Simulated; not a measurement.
# HfO2: interstitial Cu, part 2 of 3

Aim: put interstitial Cu into a supercell of HfO2 (P4_2/nmc host), relax it, and see where its spin, its levels and any extra charge sit.

DFT PBE, scalar-relativistic, plane waves, PAW.

## (4) The neutral defect

input.yaml reads:

```yaml
crystal:
  lattice:
    - [3.558019, -3.558019, -5.171861]
    - [3.558019, -3.558019, 5.171861]
    - [-7.116039, -7.116039, 0.0]
  atoms:
    - { symbol: Hf, position: [0.7537794469, 0.2482943357, 0.7496819517] }
    - { symbol: Hf, position: [0.2459098367, 0.7529534616, 0.7498168698] }
    - { symbol: Hf, position: [0.4992981099, -6.26896e-05, 0.5011113937] }
    - { symbol: Hf, position: [-0.0014105565, 0.5029325353, 0.5016480138] }
    - { symbol: Hf, position: [0.2439292467, 0.7563377814, 0.2496951152] }
    - { symbol: Hf, position: [0.7615344425, 0.2404073667, 0.2516268334] }
    - { symbol: Hf, position: [-0.0017881856, 0.5000001793, -0.0002785277] }
    - { symbol: Hf, position: [0.5011849163, -0.0010287107, -0.0014551919] }
    - { symbol: Hf, position: [0.0024765376, 0.0012976417, -0.0027282915] }
    - { symbol: Hf, position: [0.4980829058, 0.4980566996, -0.0118578168] }
    - { symbol: Hf, position: [0.7479569676, 0.7500437179, 0.7492240535] }
    - { symbol: Hf, position: [0.2519614154, 0.2512239358, 0.7489576812] }
    - { symbol: Hf, position: [0.4976002069, 0.5007536945, 0.5059731573] }
    - { symbol: Hf, position: [0.0027835903, 0.003389869, 0.5028445104] }
    - { symbol: Hf, position: [0.251019852, 0.2500679731, 0.2506652624] }
    - { symbol: Hf, position: [0.7619507034, 0.762602615, 0.2506312408] }
    - { symbol: O, position: [0.5243916533, 0.230208745, 0.8665586629] }
    - { symbol: O, position: [0.0243187475, 0.7302876608, 0.8746935651] }
    - { symbol: O, position: [0.2673211544, 0.9752081874, 0.6245704753] }
    - { symbol: O, position: [0.7666841325, 0.4754545806, 0.6309028579] }
    - { symbol: O, position: [0.0244128639, 0.7321567372, 0.3739486985] }
    - { symbol: O, position: [0.5274877906, 0.2202608674, 0.3694261731] }
    - { symbol: O, position: [0.7771887229, 0.469555338, 0.1305233479] }
    - { symbol: O, position: [0.2716159683, 0.9706071086, 0.1232379723] }
    - { symbol: O, position: [0.7346743119, 0.5270105709, 0.8793555159] }
    - { symbol: O, position: [0.2309618457, 0.0261465851, 0.8754717895] }
    - { symbol: O, position: [0.4705511305, 0.2647933469, 0.6177323698] }
    - { symbol: O, position: [0.9726142458, 0.7699511779, 0.6227675355] }
    - { symbol: O, position: [0.2270764212, 0.0264981416, 0.3771112163] }
    - { symbol: O, position: [0.7369443573, 0.5388038837, 0.388035533], spin: 0.2 }
    - { symbol: O, position: [0.9755843077, 0.7728148108, 0.1211667177] }
    - { symbol: O, position: [0.4622054253, 0.2593865088, 0.1062893296], spin: 0.2 }
    - { symbol: O, position: [0.9721968212, 0.266817436, 0.8781181141] }
    - { symbol: O, position: [0.4731646361, 0.7668561994, 0.8689663216] }
    - { symbol: O, position: [0.7290557627, 0.0243638601, 0.6269496999] }
    - { symbol: O, position: [0.2288137294, 0.5247220076, 0.6329800772] }
    - { symbol: O, position: [0.4726321223, 0.7782837291, 0.3704394235] }
    - { symbol: O, position: [0.9720976756, 0.2689135497, 0.3798059588] }
    - { symbol: O, position: [0.2194221113, 0.5260363103, 0.1296715026] }
    - { symbol: O, position: [0.7291104676, 0.0228045248, 0.1274125327] }
    - { symbol: O, position: [0.7680807508, 0.9716120854, 0.8786745932] }
    - { symbol: O, position: [0.2619042019, 0.471005152, 0.8801105168] }
    - { symbol: O, position: [0.5252656414, 0.735176815, 0.619712831] }
    - { symbol: O, position: [0.0239574704, 0.230905662, 0.6266370257] }
    - { symbol: O, position: [0.254971255, 0.4633806017, 0.3935359577], spin: 0.2 }
    - { symbol: O, position: [0.7735527031, 0.9761956836, 0.380108881] }
    - { symbol: O, position: [0.0259874394, 0.2234817878, 0.1258502406] }
    - { symbol: O, position: [0.539241253, 0.7330072595, 0.111335601], spin: 0.2 }
    - { symbol: Cu, position: [0.5136081685, 0.5052856196, 0.2451039241], spin: 0.2 }
magnetization:
  spin_polarized: true
basis:
  ecutwfc: 420
  fft_grid_basis: typed
kpoints:
  mp_grid: { grid: [2, 2, 1] }
hamiltonian:
  xc: pbe
  pseudopotentials: { kind: paw }
scf:
  occupations: { method: gaussian, width: 0.05 }
output:
  forces: true
  stress: false
  eigenvalues: true
  bader: true
  write_density: true
  volumetric_format: npy
  populations: true
```

Command:

```console
$ dft run input.yaml --threads 4 --pin off --max-ram 10240MiB --backend cpu --events-out ev --progress --plain --runs-dir out
```

Output:

```text
Warning: RAYON_NUM_THREADS=4 ignored (pool sized by the plan → 4); use --threads N
Engine: dft, x86_64-unknown-linux-gnu
Pseudopotentials: kind: paw
Pseudopotential: Hf, paw, valence charge 26, recommended cutoff 420 eV (normal), Hf.paw
Pseudopotential: O, paw, valence charge 6, recommended cutoff 420 eV (normal), O.paw
Pseudopotential: Cu, paw, valence charge 19, recommended cutoff 420 eV (normal), Cu.paw
Functional definition: PBE
  parameter kappa = 0.804
  parameter beta = 0.06672455060314922
  exchange = pbe_x(kappa = kappa, mu = beta*pi^2/3)
  correlation = pbe_c(beta = beta)
Crystal: 49 atoms, lattice volume = 523.785 Å³
Basis set: ecut = 420 eV, 10233 PW (Γ), exchange–correlation on 100×100×144 points (8 copies of the dense FFT grid, shifted against one another)
Bands: 377, of which v1, the nominal top of the filled ones, is band 314 counted from 1 (313 counted from 0)
Symmetry: 1 space group operations
Space group: P1 (ITA 1), of the structure as read, at distance tolerance 8.1e-5 Å
Magnetic group: BNS 1.1 (UNI 1), of the structure as read, at distance tolerance 8.1e-5 Å
k-points: 4
Non-local potential: Hf, projectors of the file, l = 0: 3, l = 1: 2, l = 2: 2, l = 3: 3
Non-local potential: O, projectors of the file, l = 0: 2, l = 1: 2, l = 2: 1
Non-local potential: Cu, projectors of the file, l = 0: 3, l = 1: 2, l = 2: 3, l = 3: 1
PAW form: soft (Blöchl's): semilocal exchange-correlation on the pseudo side does not see the compensation charge
PAW one-centre angular grid: Hf, 590 points (default); XC on 64 Gauss nodes
PAW one-centre angular grid: O, 110 points (default); XC on 64 Gauss nodes
PAW one-centre angular grid: Cu, 590 points (default); XC on 64 Gauss nodes
Initial density: superposition of atomic densities (chi_scale 0.1, normalization cell, long waves kept (reshape's long-wave potential 0.14 eV rms))
Starting moments: Σ|m| = 1 μB on 5 of 49 sites
Initial wavefunctions: pseudopotential atomic-orbital guess
Functional: x = pbe(κ = 0.804, μ = 0.2195149727645171), c = pbe(β = 0.06672455060314922)
SCF iter   1: F=—  HF=-276407.372251 eV  |F-HF|=—  |Δ(HF+E_count)|=         —  Δρ=5.00e-2 (↑5.00e-2 ↓4.72e-2)  dr2=4.26e1  dr2_m=9.91e-2  M=0.301 μB ∫|m|=0.358 μB  β_m=0.30  ethr=3.10e-3  ⟨swp⟩=5.2  Hψ=9078  notcnv=0  defer=153
Mixer restart at iter 1: flushing history
preconditioner: auto → Kerker (q_TF=auto, 2.811 Å⁻¹)  [metal: Δε(μ)=0.017 eV  Ē_g=18.791 eV  σ=0.050 eV  W_gap=0.19  n_scr=212 (ndim 8)  ℏωp=39.3 eV  f_vac=0.001  D(μ)=12.15/eV (n_scr^D=74)]
spin=Collinear: Kerker preconditioning applied to the charge; magnetization (m = ρ↑ − ρ↓) channel mixes plain (no charge-response kernel on spin).
SCF iter   2: F=—  HF=-276401.312357 eV  |F-HF|=—  |Δ(HF+E_count)|=    6.06e0  Δρ=3.05e-2 (↑3.05e-2 ↓2.96e-2)  dr2=1.79e1  dr2_m=4.77e-2  M=0.381 μB ∫|m|=0.418 μB  β_m=0.45  ethr=3.10e-3  ⟨swp⟩=2.4  Hψ=6015  notcnv=0  defer=468
[... 6 lines left out ...]
spin=Collinear: Resta preconditioning applied to the charge; magnetization (m = ρ↑ − ρ↓) channel mixes plain (no charge-response kernel on spin).
[... 7 lines left out ...]
SCF iter  15: F=—  HF=-276402.507593 eV  |F-HF|=—  |Δ(HF+E_count)|=   7.56e-7  Δρ=5.78e-6 (↑5.72e-6 ↓5.78e-6)  dr2=5.48e-7  dr2_m=2.61e-10  M=0.499 μB ∫|m|=0.537 μB  β_m=0.63  ethr=9.56e-10  ⟨swp⟩=2.0  Hψ=5525  notcnv=0  defer=458
SCF iter  16: F=—  HF=-276402.507593 eV  |F-HF|=—  |Δ(HF+E_count)|=   1.04e-7  Δρ=2.21e-6 (↑2.21e-6 ↓2.20e-6)  dr2=8.69e-8  dr2_m=3.14e-10  M=0.499 μB ∫|m|=0.537 μB  β_m=0.75  ethr=8.74e-11  ⟨swp⟩=2.0  Hψ=5525  notcnv=0  defer=458
SCF iter  17: F=-276402.507593 eV  HF=-276402.507593 eV  |F-HF|=9.78e-9  |Δ(HF+E_count)|=   1.60e-7  Δρ=1.53e-6 (↑1.42e-6 ↓1.53e-6)  dr2=3.53e-8  dr2_m=6.02e-11  M=0.499 μB ∫|m|=0.537 μB  ethr=1.39e-11  ⟨swp⟩=10.0  Hψ=13653  notcnv=0
SCF 1 converged in 17 iterations: F = -276402.507593 eV  dr2 = 3.53e-8
SCF converged after 17 iterations
Magnetization: 0.4991 μB (313.7496 up, 313.2504 down)
Absolute magnetization: 0.5384 μB (∫|ρ↑−ρ↓|, with the PAW one-centre terms)
Spin contamination: 0.0014 ħ² per cell (⟨S²⟩ above its minimum at these occupations)
Per-site moments (μB) at R_I (Å): [(0.000212068071197722, 0.8368667499187296), (0.00017470353698278564, 0.8351188841197227), (0.004330226431965477, 0.8561057787293543), (0.0070223272491221865, 0.8626837900518005), (0.009281711623824573, 0.8283935281043568), (0.005250866431763093, 0.8247526275649263), (0.003509936294252257, 0.853081086128155), (0.005728089236859959, 0.8595448563559362), (0.0002786867294465194, 0.8490455421017831), (0.0060919707918223424, 0.8358742112011721), (-9.797755994876546e-6, 0.8509162950290088), (-0.00013786457696365444, 0.8484205689180345), (0.01623783534862545, 0.8437373729633563), (0.00024326718877001397, 0.8487285026238172), (0.02858897538382233, 0.8488001610843826), (0.00118804052064737, 0.8324937656742728), (0.00040842410949160627, 0.8381293948144563), (-4.189174951635485e-5, 0.8401586260393048), (6.0319144454718366e-5, 0.8424417150858085), (0.0006709430943627523, 0.8368667499187296), (0.0005321607968133452, 0.8340104195168451), (0.016287630381342847, 0.8519055283973491), (0.005887832930059999, 0.8475654274940979), (0.00021894703702872307, 0.8283935281043568), (0.0007880834445242258, 0.8390201749369643), (0.000156097085236495, 0.8490455421017831), (0.0014191213594842962, 0.8437373729633563), (0.00019172449881785415, 0.8509162950290088), (0.0005605247384371039, 0.8487285026238172), (0.016177861644915102, 0.8692627478098083), (-5.626754559108415e-5, 0.8324937656742728), (0.02268698602733963, 0.8674431142713651), (7.091763643887579e-5, 0.8414249115056462), (0.0004355075638133649, 0.838075943670978), (-9.717877112293476e-6, 0.8405736983981577), (0.0006556980587586053, 0.8351188841197227), (0.010697274926626917, 0.8464420779881336), (0.00019260211258469753, 0.8247526275649263), (0.015189083261438144, 0.8489551750075516), (0.0003141125380529114, 0.8314316395250296), (0.00015194203731355236, 0.8515479248005903), (0.0008167123226652326, 0.8358742112011721), (0.0012670065134550844, 0.8446486056341498), (0.00019433251960278427, 0.8484205689180345), (0.027715899369457255, 0.8645079911379885), (-5.1037163601299825e-5, 0.8325114996995074), (0.0004727072483735817, 0.8488001610843826), (0.014029531081248492, 0.872297340917649), (0.03631566678705977, 0.8779381529351732)]
Free energy (F): -276402.507593 eV
Harris-Foulkes:  -276402.507593 eV  (|F-HF|=9.78e-9)
Internal energy: -276402.502249 eV  (E = F + TS)
E sigma→0 (E₀):  -276402.504921 eV
Entropy (-TS):   -0.005345 eV (-0.109 meV/atom)
Fermi energy:    19.704907 eV
--- Per-component energies (eV) ---
  E_band       = 756.110441
  E_kinetic    = 12713.818585
  E_local      = -96535.211477  (includes V_loc(G=0)·N_el)
  E_nonlocal   = -17942.945410
  E_hartree    = 44379.586157
  E_xc         = -7270.273090
  E_vxc        = -7414.818872  (∫ρ·V_xc dr)
  E_paw        = -117574.502810  (= ΣΔE_a)
  E_vpaw       = 21176.028890  (= ΣTr[D̂ρ^β])
  E_aug_tail   = 0.080185  (compensation charges beyond the density's cutoff)
  E_ewald      = -94173.054388
  E_smearing   = -0.005345  (= −TS)
  E_closure    = 0.000000  (closes the sum)
  Σ components = -276402.507593   (vs F -276402.507593, Δ=0.00e0)
--- Forces (eV/Å), atoms counted from 1 ---
  atom   1  Hf     0.00682500     0.00828420    -0.00032315
  atom   2  Hf     0.00242743    -0.00286259     0.00404363
  atom   3  Hf     0.00518948     0.00382199     0.01040991
  atom   4  Hf     0.00809597     0.00599494    -0.01240181
  atom   5  Hf    -0.00982049    -0.01613967     0.00659004
  atom   6  Hf     0.00079054     0.00421150     0.00659033
  atom   7  Hf    -0.00901857     0.00657338    -0.00962227
  atom   8  Hf     0.00701016    -0.01298244     0.00664076
  atom   9  Hf    -0.00241587    -0.01358496     0.00463616
  atom  10  Hf    -0.00644863    -0.01986131    -0.01382181
  atom  11  Hf     0.00841214     0.00689469    -0.00582889
  atom  12  Hf    -0.00026277     0.00221101    -0.00012968
  atom  13  Hf    -0.00445160     0.00356567    -0.00168402
  atom  14  Hf     0.00508150    -0.00468962    -0.00352552
  atom  15  Hf    -0.00704246    -0.01026606     0.00440393
  atom  16  Hf     0.00983663    -0.01635368     0.00183661
  atom  17  O     -0.00685319     0.00007627     0.00261859
  atom  18  O      0.00476311    -0.00146671    -0.00000916
  atom  19  O     -0.00729940    -0.00253036    -0.00241869
  atom  20  O     -0.00840724    -0.00619332    -0.00324717
  atom  21  O      0.00254566     0.00232502    -0.00873140
  atom  22  O      0.01260360    -0.00421738     0.01124070
  atom  23  O      0.01676942     0.00126154    -0.00838269
  atom  24  O      0.00384062     0.01173300     0.00316475
  atom  25  O     -0.00351979     0.00428004     0.00344917
  atom  26  O      0.00269104    -0.00403784    -0.00158696
  atom  27  O     -0.00524589    -0.00353466     0.00239578
  atom  28  O     -0.00422709    -0.00288454     0.00116058
  atom  29  O     -0.00841217    -0.00273875    -0.00925560
  atom  30  O     -0.00199314     0.02143477     0.01181449
  atom  31  O      0.01057154    -0.00660674    -0.00403466
  atom  32  O     -0.00244747     0.01647810    -0.00829073
  atom  33  O     -0.00159651    -0.00634465    -0.00488169
  atom  34  O      0.00302155     0.00063953     0.00154835
  atom  35  O     -0.00311068    -0.00348385     0.00515673
  atom  36  O      0.00273835    -0.00300344    -0.00498805
  atom  37  O      0.00201994     0.01310513    -0.00309198
  atom  38  O      0.00300637     0.00198326     0.00046758
  atom  39  O      0.00130355     0.01007035    -0.00344170
  atom  40  O      0.00293145    -0.00892487     0.01257171
  atom  41  O      0.00067050    -0.00325696     0.00317952
  atom  42  O     -0.00435462     0.00595282     0.00023396
  atom  43  O      0.00058324     0.00693618    -0.00146540
  atom  44  O     -0.00214567    -0.00373686     0.00299234
  atom  45  O     -0.00302392    -0.00555185     0.00269608
  atom  46  O      0.00171538     0.00758372    -0.00067957
  atom  47  O      0.00264487     0.01642849     0.01077782
  atom  48  O     -0.01686813    -0.00233910    -0.00614841
  atom  49  Cu    -0.00908946     0.00573189    -0.00262732
  max |Σ_I F_I| component: 3.43e-5 eV/Å
--- Band table (eV; the first three rows and the last of 8) ---
[... 4 lines left out ...]
--- Löwdin populations: 49 sites ---
  site symbol       q [e]    m [muB]
     0     Hf     24.5947     0.0004
     1     Hf     24.5953     0.0003
     2     Hf     24.5681     0.0093
     3     Hf     24.5734     0.0165
     4     Hf     24.6693     0.0341
     5     Hf     24.6681     0.0194
     6     Hf     24.5662     0.0072
     7     Hf     24.5662     0.0134
     8     Hf     24.5685     0.0008
     9     Hf     24.6731     0.0211
    10     Hf     24.5685     0.0000
    11     Hf     24.5728    -0.0006
    12     Hf     24.6850     0.0536
    13     Hf     24.5705     0.0007
    14     Hf     24.6892     0.0903
    15     Hf     24.6562     0.0052
    16      O      6.6693     0.0005
    17      O      6.6663    -0.0000
    18      O      6.6634     0.0001
    19      O      6.6717     0.0010
    20      O      6.6547     0.0007
    21      O      6.6826     0.0157
    22      O      6.6990     0.0072
    23      O      6.6557     0.0004
    24      O      6.6573     0.0011
    25      O      6.6664     0.0001
    26      O      6.6560     0.0018
    27      O      6.6704     0.0002
    28      O      6.6640     0.0009
    29      O      6.6948     0.0180
    30      O      6.6540    -0.0001
    31      O      6.6779     0.0229
    32      O      6.6651     0.0001
    33      O      6.6707     0.0007
    34      O      6.6678    -0.0000
    35      O      6.6680     0.0009
    36      O      6.6881     0.0113
    37      O      6.6508     0.0003
    38      O      6.6807     0.0147
    39      O      6.6533     0.0004
    40      O      6.6711     0.0002
    41      O      6.6518     0.0011
    42      O      6.6593     0.0017
    43      O      6.6647     0.0002
    44      O      6.6668     0.0265
    45      O      6.6503    -0.0001
    46      O      6.6658     0.0008
    47      O      6.7024     0.0164
    48     Cu     18.2703     0.0658
  spilling = 0.002495 (of n_electrons = 627.000000)
--- Bader charges: 49 sites ---
  site symbol  charge [e]  shift [e]    m [muB]
     0     Hf      2.6408     0.0060     0.0004
     1     Hf      2.6408     0.0061     0.0003
     2     Hf      2.6635     0.0053     0.0081
     3     Hf      2.6607     0.0051     0.0137
     4     Hf      2.5777     0.0061     0.0226
     5     Hf      2.5803     0.0063     0.0128
     6     Hf      2.6637     0.0053     0.0065
     7     Hf      2.6636     0.0050     0.0113
     8     Hf      2.6619     0.0054     0.0005
     9     Hf      2.5736     0.0054     0.0142
    10     Hf      2.6590     0.0053     0.0000
    11     Hf      2.6565     0.0055    -0.0003
    12     Hf      2.5626     0.0051     0.0369
    13     Hf      2.6617     0.0055     0.0004
    14     Hf      2.5570     0.0049     0.0632
    15     Hf      2.5909     0.0055     0.0028
    16      O     -1.3337     0.0027     0.0009
    17      O     -1.3259     0.0027     0.0000
    18      O     -1.3289     0.0028     0.0001
    19      O     -1.3334     0.0026     0.0016
    20      O     -1.3224     0.0029     0.0013
    21      O     -1.3251     0.0023     0.0226
    22      O     -1.3162     0.0022     0.0079
    23      O     -1.3177     0.0030     0.0014
    24      O     -1.3267     0.0029     0.0013
    25      O     -1.3308     0.0028     0.0003
    26      O     -1.3242     0.0030     0.0023
    27      O     -1.3344     0.0027     0.0003
    28      O     -1.3264     0.0028     0.0022
    29      O     -1.3038     0.0023     0.0201
    30      O     -1.3230     0.0030     0.0003
    31      O     -1.3038     0.0022     0.0291
    32      O     -1.3271     0.0028     0.0001
    33      O     -1.3349     0.0027     0.0010
    34      O     -1.3278     0.0027     0.0001
    35      O     -1.3304     0.0027     0.0015
    36      O     -1.3226     0.0022     0.0148
    37      O     -1.3156     0.0031     0.0013
    38      O     -1.3239     0.0024     0.0213
    39      O     -1.3224     0.0030     0.0008
    40      O     -1.3321     0.0027     0.0003
    41      O     -1.3227     0.0031     0.0011
    42      O     -1.3269     0.0029     0.0023
    43      O     -1.3311     0.0028     0.0003
    44      O     -1.3121     0.0024     0.0367
    45      O     -1.3215     0.0030     0.0002
    46      O     -1.3294     0.0028     0.0021
    47      O     -1.3012     0.0024     0.0170
    48     Cu      0.3437     0.0013     0.1129
  estimated error of the sums over rays = 8.2e-4 e
```

It took 3.9 min on 4 threads of Intel Xeon Platinum 8259CL at 2.50GHz (Skylake/Cascade Lake), shared host; peak memory 3.8 GiB.

Density of the defect cell less that of the perfect one in a lattice plane of the grid's cell (edges 7.22 and 10.06 Å, at 0.514 of the third edge), which holds Hf and O and Cu.

Ten even steps from ' ' (-4.85 e/Å³) to '@' (53.10 e/Å³):
```
                ......              
                                    
          ..                        
                                    
                                    
                                    
                                    
                            ..      
                ......              
                                    
                                    
                                    
                                    
                ......              
                ::@@--..            
                ..::..              
                                    
                            ..      
                                    
                                    
```
Columns run along the first of these edges and rows up along the second, over one cell in 18 and 20 even steps from the bottom left corner. Atoms in the plane (fractional): Hf at (1.00, 0.50), Hf at (1.00, 1.00), Hf at (0.50, 0.99), Hf at (0.50, 0.51), O at (0.23, 0.87), O at (0.22, 0.37), O at (0.74, 0.62), Cu at (0.51, 0.25).

[end of part 2 of 3]
